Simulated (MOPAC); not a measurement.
# CBrF3 (SMILES FC(F)(F)Br) at MNDOD

We compute a geometry optimisation of CBrF3. 

The calculation is run with MOPAC 23.2.5.

9 further runs of the same task are left out: 9 set aside as unsound or not needed.

**Measured values to compare with.**

From NIST CCCBDB, for the gas: dipole moment 0.64 D.

Active Thermochemical Tables quotes, for the gas at 298.15 K: heat of formation -155.9 kcal/mol.

The results are compared with them further down.

### Step 1. The molecule

CBrF3: 5 atoms, total charge 0, spin state singlet. As SMILES, `FC(F)(F)Br`. All atoms were displaced at random from a relaxed shape. The run starts from this shape.

Bond lengths: F1–C2 1.282 Å, C2–F3 1.317 Å, C2–F4 1.328 Å, C2–Br5 1.941 Å. Angles: F1–C2–F3 110.7°, F1–C2–F4 109.7°, F1–C2–Br5 110.1°, F3–C2–F4 108.1°, F3–C2–Br5 109.2°, F4–C2–Br5 108.9°.

### Step 2. A geometry optimisation at MNDOD

Contents of calc.mop:

```
DISP BONDS GNORM=0.01 CYCLES=300 PRECISE MNDOD AUX(PRECISION=6) T=10M THREADS=1
MNDOD optimise
FC(F)(F)Br
F      0.034571 +1     0.063521 +1     1.343125 +1
C      0.032108 +1    -0.099263 +1     0.071890 +1
F     -0.708034 +1    -1.135718 +1    -0.264096 +1
F      1.270836 +1    -0.321208 +1    -0.353349 +1
Br    -0.657040 +1     1.489497 +1    -0.803893 +1
```

On the command line:

```sh
$ mopac calc.mop
```

calc.out:

```text
MOPAC v23.2.5
MNDOD CALCULATION RESULTS
[...]
 *  GNORM      - EXIT WHEN GRADIENT NORM DROPS BELOW 0.010
[...]
           Empirical Formula: C F3 Br  =     5 atoms
      MOLECULAR POINT GROUP   :   C3v
[...]
 CYCLE:     1 TIME:   0.000 TIME LEFT: 10.00M  GRAD.:   187.641 HEAT: -148.1851
[...]
 CYCLE:    12 TIME:   0.000 TIME LEFT: 10.00M  GRAD.:     0.006 HEAT: -153.9929
[...]
     SCF FIELD WAS ACHIEVED
[...]
                              SUM =       -153.99287 KCAL/MOL = FINAL HEAT OF FORMATION
          TOTAL ENERGY            =      -1815.89756 EV
          ELECTRONIC ENERGY       =      -4377.03981 EV
          CORE-CORE REPULSION     =       2561.14224 EV
          COSMO AREA              =        105.15 SQUARE ANGSTROMS
          COSMO VOLUME            =         90.85 CUBIC ANGSTROMS
          GRADIENT NORM           =          0.00648          =       0.00290 PER ATOM
          IONIZATION POTENTIAL    =         11.558904 EV
          HOMO LUMO ENERGIES (EV) =        -11.559 -1.514
          NO. OF FILLED LEVELS    =         16
          MOLECULAR WEIGHT        =        148.9102         POINT GROUP:  C3v
[...]
                             CARTESIAN COORDINATES
   1    F        0.035657552     0.057819400     1.387024829
   2    C        0.035344942    -0.093519088     0.048099092
   3    F       -0.723001988    -1.162972049    -0.263041378
   4    F        1.298311287    -0.329913515    -0.357687869
   5   Br       -0.664923513     1.507584514    -0.814473702
           Empirical Formula: C F3 Br  =     5 atoms
      MOLECULAR POINT GROUP   :   C3v
[...]
              NET ATOMIC CHARGES AND DIPOLE CONTRIBUTIONS
  ATOM NO.   TYPE          CHARGE      No. of ELECS.   s-Pop       p-Pop       d-Pop
    1          F          -0.197223        7.1972     1.88790     5.30932
    2          C           0.570707        3.4293     1.17261     2.25668
    3          F          -0.197222        7.1972     1.88790     5.30932
    4          F          -0.197221        7.1972     1.88790     5.30932
    5         Br           0.020960        6.9790     1.96084     4.98142     0.03679
 DIPOLE           X         Y         Z       TOTAL
 POINT-CHG.    -0.549     1.255    -0.676     1.527
 HYBRID         0.203    -0.463     0.250     0.564
 SUM           -0.346     0.792    -0.426     0.963
[...]
 * JOB ENDED NORMALLY *
[...]
```

Wall time 0.06 s (1 thread of Arm Neoverse V1, shared host).

Steps, from the record of the run:

```
step  energy from the first frame kept (eV)  largest force (eV/Å)
   0                                 0.0000                5.7879
   1                                -0.1490                3.1496
   2                                -0.2091                1.7501
   3                                -0.2458                0.8458
   4                                -0.2502                0.4511
   5                                -0.2517                0.0991
   6                                -0.2518                0.0398
   7                                -0.2518                0.0094
   8                                -0.2518                0.0118
   9                                -0.2518                0.0062
  10                                -0.2518                0.0008
  11                                -0.2518                0.0002
```

After the run. Bond lengths: F1–C2 1.347 Å, C2–F3 1.347 Å, C2–F4 1.347 Å, C2–Br5 1.949 Å. Angles: F1–C2–F3 108.6°, F1–C2–F4 108.6°, F1–C2–Br5 110.3°, F3–C2–F4 108.6°, F3–C2–Br5 110.3°, F4–C2–Br5 110.3°.

### Step 3. Results

At MNDOD:

| quantity | value |
| --- | --- |
| total energy at the end | -66.73300 Eh |
| dipole moment | 0.96 D |
| HOMO energy | -11.56 eV |
| LUMO energy | -1.51 eV |
| HOMO–LUMO gap | 10.04 eV |
| heat of formation | -154.0 kcal/mol |

**Reading.** At the final geometry: Bond lengths: F1–C2 1.347 Å, C2–F3 1.347 Å, C2–F4 1.347 Å, C2–Br5 1.949 Å. Angles: F1–C2–F3 108.6°, F1–C2–F4 108.6°, F1–C2–Br5 110.3°, F3–C2–F4 108.6°, F3–C2–Br5 110.3°, F4–C2–Br5 110.3°. The optimisation took 11 steps and changed the energy by -0.252 eV. The measured dipole moment is 0.64 D (NIST CCCBDB); the computed value is 0.32 D (51 %) too high. The measured heat of formation at 298 K is -155.9 kcal/mol (Active Thermochemical Tables); the method is off by +1.9 kcal/mol.
